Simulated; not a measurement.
# GaP₂H (singlet): correlated methods under varied settings at a displaced geometry (v1)

What do other methods and options give for GaP₂H (singlet) at this geometry, and how long do they take?

Program: an electronic-structure code, Gaussian basis. Level of theory: the settings change from run to run. These are calculated values, not measurements.

19 further runs of the same task are left out: 8 that didn't finish, 11 set aside as unsound or not needed.

### 1 The geometry

The geometry is a PBE0/def2-TZVP stationary point (not a proven minimum) with its atoms shifted at random (size 0.040 Å). No spin-orbit coupling is included. The filled d shell of Ga may be among the frozen orbitals whatever the setting's name suggests; the logs give the count.

4 atoms, charge 0, spin multiplicity 1.

Atoms are counted from 1 here; the program's logs count them from 0.

Bond lengths: P1–Ga2 2.159 Å, Ga2–P3 2.225 Å, P3–H4 1.369 Å. Angles: P1–Ga2–P3 178.7°, Ga2–P3–H4 89.1°.

### 2 BCCD/6-31G*

Contents of in.yaml:

```yaml
crystal:
  periodic: [false, false, false]
  atoms:
    - {symbol: P, position_ang: [0.002306, -0.310919, 2.729803]}
    - {symbol: Ga, position_ang: [0.001578, -0.337902, 0.570650]}
    - {symbol: P, position_ang: [0.049441, -0.358380, -1.653290]}
    - {symbol: H, position_ang: [-0.053324, 1.007201, -1.647163]}
basis:
  gaussian: {orbitals: "6-31G*"}
magnetization: {spin_polarized: false}
hamiltonian: {xc: {name: B3LYP}}
correlation: {method: bccd, electrons: outside_noble_gas, diis_vectors: 12}
```

Run with:

```console
$ dft run in.yaml --threads 1 --pin off --events-out ev --progress --plain --max-ram 2393MiB
```

The log of the run:

```text
Functional definition: B3LYP
  name "B3LYP"
  cite "Stephens, Devlin, Chabalowski & Frisch, J. Phys. Chem. 98, 11623 (1994) doi:10.1021/j100096a001"
  cite "Becke, Phys. Rev. A 38, 3098 (1988) doi:10.1103/PhysRevA.38.3098"
  cite "Lee, Yang & Parr, Phys. Rev. B 37, 785 (1988) doi:10.1103/PhysRevB.37.785"
  cite "Vosko, Wilk & Nusair, Can. J. Phys. 58, 1200 (1980) doi:10.1139/p80-159"
  parameter a0 = 0.2
  parameter ax = 0.72
  parameter ac = 0.81
  exchange = (1 - a0 - ax)*slater_x + ax*b88_x + a0*exact_x
  correlation = (1 - ac)*vwn_rpa_c + ac*lyp_c
673 factors; integrals over basis functions are off by at most 9.0e-4 eV
mean field evaluation 1: about -70962.1896 eV, gradient 2.4e1 eV
mean field evaluation 2: about -70962.2182 eV, gradient 2.4e1 eV
mean field evaluation 4: about -70960.9670 eV, gradient 2.2e1 eV
mean field evaluation 8: about -70963.3551 eV, gradient 3.3e-1 eV
mean field evaluation 16: about -70963.3555 eV, gradient 7.2e-5 eV
mean field evaluation 32: about -70962.4919 eV, gradient 9.4e0 eV
mean field -70963.35552682 eV, -2607.8552149208 hartree, gradient 3.7e-6 eV, S^2 0.000000; 4 other end points of the search recorded, 0 dependent functions left out; unrestricted orbitals would lower it
mean field evaluation 64: about -70884.1153 eV, gradient 5.2e-2 eV
unrestricted determinant -70884.11579226 eV, -2604.9432083863 hartree, S^2 1.0546
24 core orbitals not correlated: weight in the atoms' cores, before any rotation towards them, 0.993 or more for the frozen orbitals, at most 0.003 for the correlated occupied ones
reference -70881.48187310 eV, -2604.8464136424 hartree; 7, 7 occupied and 44, 44 virtual orbitals, 673 factors
second order -8.49567449 eV of doubles, -0.47297333 eV of singles
cycle   1  -8.26140005 eV  change   -6.4e-1 eV  update   1.4e-1
cycle   2  -8.73309082 eV  change   -4.7e-1 eV  update   7.4e-2
cycle   3  -8.77828886 eV  change   -4.5e-2 eV  update   5.5e-2
cycle   4  -8.85121898 eV  change   -7.3e-2 eV  update   3.5e-2
cycle   5  -8.96705290 eV  change   -1.2e-1 eV  update   2.0e-2
cycle   6  -8.93996411 eV  change    2.7e-2 eV  update   8.6e-3
cycle   7  -8.94672877 eV  change   -6.8e-3 eV  update   6.0e-3
cycle   8  -8.95136081 eV  change   -4.6e-3 eV  update   3.6e-3
cycle   9  -8.94605176 eV  change    5.3e-3 eV  update   1.5e-3
cycle  10  -8.94753966 eV  change   -1.5e-3 eV  update   9.9e-4
cycle  11  -8.94692884 eV  change    6.1e-4 eV  update   4.4e-4
cycle  12  -8.94714971 eV  change   -2.2e-4 eV  update   2.1e-4
cycle  13  -8.94720361 eV  change   -5.4e-5 eV  update   8.1e-5
cycle  14  -8.94719325 eV  change    1.0e-5 eV  update   3.6e-5
cycle  15  -8.94718628 eV  change    7.0e-6 eV  update   1.5e-5
cycle  16  -8.94719685 eV  change   -1.1e-5 eV  update   7.9e-6
cycle  17  -8.94719293 eV  change    3.9e-6 eV  update   5.1e-6
WARN: the results are in doubt because among natural orbitals full CI differs from the method by -0.260 eV
Total energy: -70890.42906603 eV, -2605.1752169181 hartree
In doubt: among natural orbitals full CI differs from the method by -0.260 eV
```

It took 8 s on 1 thread of Arm Neoverse V2, shared host.

From the report: correlation -8.9472 eV; largest double amplitude 0.32. Mind the lines of doubt at the end of the log.

### 3 BCCD(T) on RHF/cc-pVDZ

in.yaml: that of step 2 with these lines changed.

```diff
@@ -8,5 +8,6 @@
 basis:
-  gaussian: {orbitals: "6-31G*"}
+  gaussian: {orbitals: cc-pVDZ}
 magnetization: {spin_polarized: false}
-hamiltonian: {xc: {name: B3LYP}}
-correlation: {method: bccd, electrons: outside_noble_gas, diis_vectors: 12}
+correlation: {method: bccd_t, electrons: valence}
+accuracy: high
+scf: {lower_state_search: light}
```

The command is unchanged.

The log of the run:

```text
Functional definition: HF
  name "HF"
  cite "Fock, Z. Phys. 61, 126 (1930) doi:10.1007/BF01340294"
  parent pbe
  exchange = exact_x
  correlation = 0
1401 factors; integrals over basis functions are off by at most 4.4e-9 eV
mean field evaluation 1: about -70889.2182 eV, gradient 1.2e1 eV
mean field evaluation 2: about -70889.2261 eV, gradient 1.2e1 eV
mean field evaluation 4: about -70890.4030 eV, gradient 2.6e0 eV
mean field evaluation 8: about -70890.5299 eV, gradient 1.9e-1 eV
mean field evaluation 16: about -70890.5303 eV, gradient 1.1e-8 eV
mean field evaluation 32: about -70890.5246 eV, gradient 6.4e-1 eV
mean field evaluation 64: about -70881.3809 eV, gradient 6.8e0 eV
mean field evaluation 96: about -70886.6694 eV, gradient 1.2e1 eV
mean field evaluation 128: about -70875.1350 eV, gradient 1.2e1 eV
mean field evaluation 160: about -70869.9705 eV, gradient 4.3e1 eV
mean field evaluation 192: about -70888.8691 eV, gradient 6.8e0 eV
mean field evaluation 224: about -70889.8967 eV, gradient 8.6e-2 eV
mean field -70890.53034073 eV, -2605.1789386946 hartree, gradient 1.7e-8 eV, S^2 0.000000; 10 other end points of the search recorded, 0 dependent functions left out; unrestricted orbitals would lower it
mean field evaluation 256: about -70890.1877 eV, gradient 1.0e0 eV
mean field evaluation 288: about -70890.7131 eV, gradient 1.2e0 eV
mean field evaluation 320: about -70891.3757 eV, gradient 4.3e0 eV
mean field evaluation 352: about -70891.8899 eV, gradient 9.8e-1 eV
mean field evaluation 384: about -70891.9639 eV, gradient 1.7e-1 eV
mean field evaluation 416: about -70890.9639 eV, gradient 4.5e0 eV
mean field evaluation 448: about -70891.9695 eV, gradient 3.3e-4 eV
determinant -70890.53034073 eV, -2605.1789386946 hartree, with singles and doubles -70899.84563510 eV, -2605.5212694487 hartree
determinant -70889.90590710 eV, -2605.1559911819 hartree, with singles and doubles -70898.62243032 eV, -2605.4763175020 hartree
unrestricted determinant -70891.98252558 eV, -2605.2323055036 hartree, S^2 1.1604
19 core orbitals not correlated: weight in the atoms' cores, before any rotation towards them, 1.000 or more for the frozen orbitals, at most 0.000 for the correlated occupied ones
reference -70890.53034073 eV, -2605.1789386946 hartree; 12, 12 occupied and 37, 37 virtual orbitals, 1401 factors
second order -8.02172177 eV of doubles, -0.00000000 eV of singles
cycle   1  -9.01705092 eV  change    3.0e-1 eV  update   1.6e-1
cycle   2  -9.27408700 eV  change   -2.6e-1 eV  update   8.0e-2
cycle   3  -9.29361693 eV  change   -2.0e-2 eV  update   2.0e-2
cycle   4  -9.27607189 eV  change    1.8e-2 eV  update   1.3e-2
cycle   5  -9.26971303 eV  change    6.4e-3 eV  update   7.8e-3
cycle   6  -9.26806150 eV  change    1.7e-3 eV  update   6.3e-3
cycle   7  -9.26661534 eV  change    1.4e-3 eV  update   2.3e-3
cycle   8  -9.26591912 eV  change    7.0e-4 eV  update   1.0e-3
cycle   9  -9.26574312 eV  change    1.8e-4 eV  update   5.5e-4
cycle  10  -9.26560411 eV  change    1.4e-4 eV  update   2.0e-4
cycle  11  -9.26549140 eV  change    1.1e-4 eV  update   9.6e-5
cycle  12  -9.26553142 eV  change   -4.0e-5 eV  update   4.8e-5
cycle  13  -9.26552222 eV  change    9.2e-6 eV  update   2.2e-5
cycle  14  -9.26553473 eV  change   -1.3e-5 eV  update   1.1e-5
cycle  15  -9.26553613 eV  change   -1.4e-6 eV  update   7.7e-6
cycle  16  -9.26553390 eV  change    2.2e-6 eV  update   6.3e-6
cycle  17  -9.26553749 eV  change   -3.6e-6 eV  update   5.6e-6
cycle  18  -9.26553573 eV  change    1.8e-6 eV  update   5.1e-6
cycle  19  -9.26553667 eV  change   -9.4e-7 eV  update   4.4e-6
cycle  20  -9.26553600 eV  change    6.7e-7 eV  update   3.4e-6
cycle  21  -9.26553385 eV  change    2.1e-6 eV  update   2.4e-6
cycle  22  -9.26553535 eV  change   -1.5e-6 eV  update   1.9e-6
cycle  23  -9.26553510 eV  change    2.5e-7 eV  update   1.2e-6
cycle  24  -9.26553536 eV  change   -2.6e-7 eV  update   6.4e-7
cycle  25  -9.26553551 eV  change   -1.4e-7 eV  update   3.3e-7
cycle  26  -9.26553538 eV  change    1.2e-7 eV  update   2.4e-7
cycle  27  -9.26553518 eV  change    2.0e-7 eV  update   1.2e-7
cycle  28  -9.26553647 eV  change   -1.3e-6 eV  update   2.9e-7
cycle  29  -9.26553626 eV  change    2.1e-7 eV  update   1.3e-7
cycle  30  -9.26553643 eV  change   -1.6e-7 eV  update   1.1e-7
cycle  31  -9.26553647 eV  change   -4.1e-8 eV  update   5.8e-8
cycle  32  -9.26553647 eV  change   -4.2e-9 eV  update   2.7e-8
cycle  33  -9.26553645 eV  change    1.9e-8 eV  update   1.6e-8
cycle  34  -9.26553646 eV  change   -3.7e-9 eV  update   7.5e-9
cycle  35  -9.26553645 eV  change    8.2e-9 eV  update   4.5e-9
cycle  36  -9.26553645 eV  change  -6.4e-10 eV  update   2.4e-9
perturbative correction -0.84020562 eV, -0.0308769870 hartree
WARN: the results are in doubt because among natural orbitals full CI differs from the method by -0.108 eV
Total energy: -70900.63608280 eV, -2605.5503178658 hartree
In doubt: among natural orbitals full CI differs from the method by -0.108 eV
```

Wall time 32 s (1 thread of Arm Neoverse V2, shared host); peak memory 0.26 GiB.

From the report: correlation -10.1057 eV; largest double amplitude 0.30. Mind the lines of doubt at the end of the log.

### 4 HF/cc-pVDZ

in.yaml: that of step 3 with these lines changed.

```diff
@@ -10,4 +10,4 @@
 magnetization: {spin_polarized: false}
-correlation: {method: bccd_t, electrons: valence}
-accuracy: high
-scf: {lower_state_search: light}
+hamiltonian: {xc: hf}
+scf: {lower_state_search: full}
+output: {forces: true, orbitals: {seedname: orbitals}}
```

Same command.

The log of the run:

```text
Functional definition: HF
  name "HF"
  cite "Fock, Z. Phys. 61, 126 (1930) doi:10.1007/BF01340294"
  parent pbe
  exchange = exact_x
  correlation = 0
753 factors; integrals over basis functions are off by at most 1.2e-3 eV
mean field evaluation 1: about -70889.2196 eV, gradient 1.2e1 eV
mean field evaluation 2: about -70889.2261 eV, gradient 1.2e1 eV
mean field evaluation 4: about -70890.4022 eV, gradient 2.6e0 eV
mean field evaluation 8: about -70890.5293 eV, gradient 1.9e-1 eV
mean field evaluation 16: about -70890.2592 eV, gradient 1.8e0 eV
mean field evaluation 32: about -70890.3184 eV, gradient 5.9e-1 eV
mean field evaluation 64: about -70890.3752 eV, gradient 4.5e0 eV
mean field evaluation 96: about -70888.9801 eV, gradient 6.8e0 eV
mean field -70890.53017670 eV, -2605.1789326665 hartree, gradient 1.5e-5 eV, S^2 0.000000; 3 other end points of the search recorded, 0 dependent functions left out
the calculation of the forces begins
reference -70890.53017670 eV, -2605.1789326665 hartree; 31, 31 occupied and 37, 37 virtual orbitals, 753 factors
Total energy: -70890.53017670 eV, -2605.1789326665 hartree
Atom 0 at     0.002306    -0.310919     2.729803 Å, force    -0.008128     0.004934     1.202835 eV/Å
Atom 1 at     0.001578    -0.337902     0.570650 Å, force     0.043939    -0.050480    -2.324604 eV/Å
Atom 2 at     0.049441    -0.358380    -1.653290 Å, force     0.072395    -1.408585     1.188562 eV/Å
Atom 3 at    -0.053324     1.007201    -1.647163 Å, force    -0.108206     1.454130    -0.066793 eV/Å
Dipole moment:    -0.021666     0.108539     0.394581 e Å
```

Run time: 2.7 s. Hardware: 1 thread of Arm Neoverse V2, shared host.

[end of part 1 of 2]
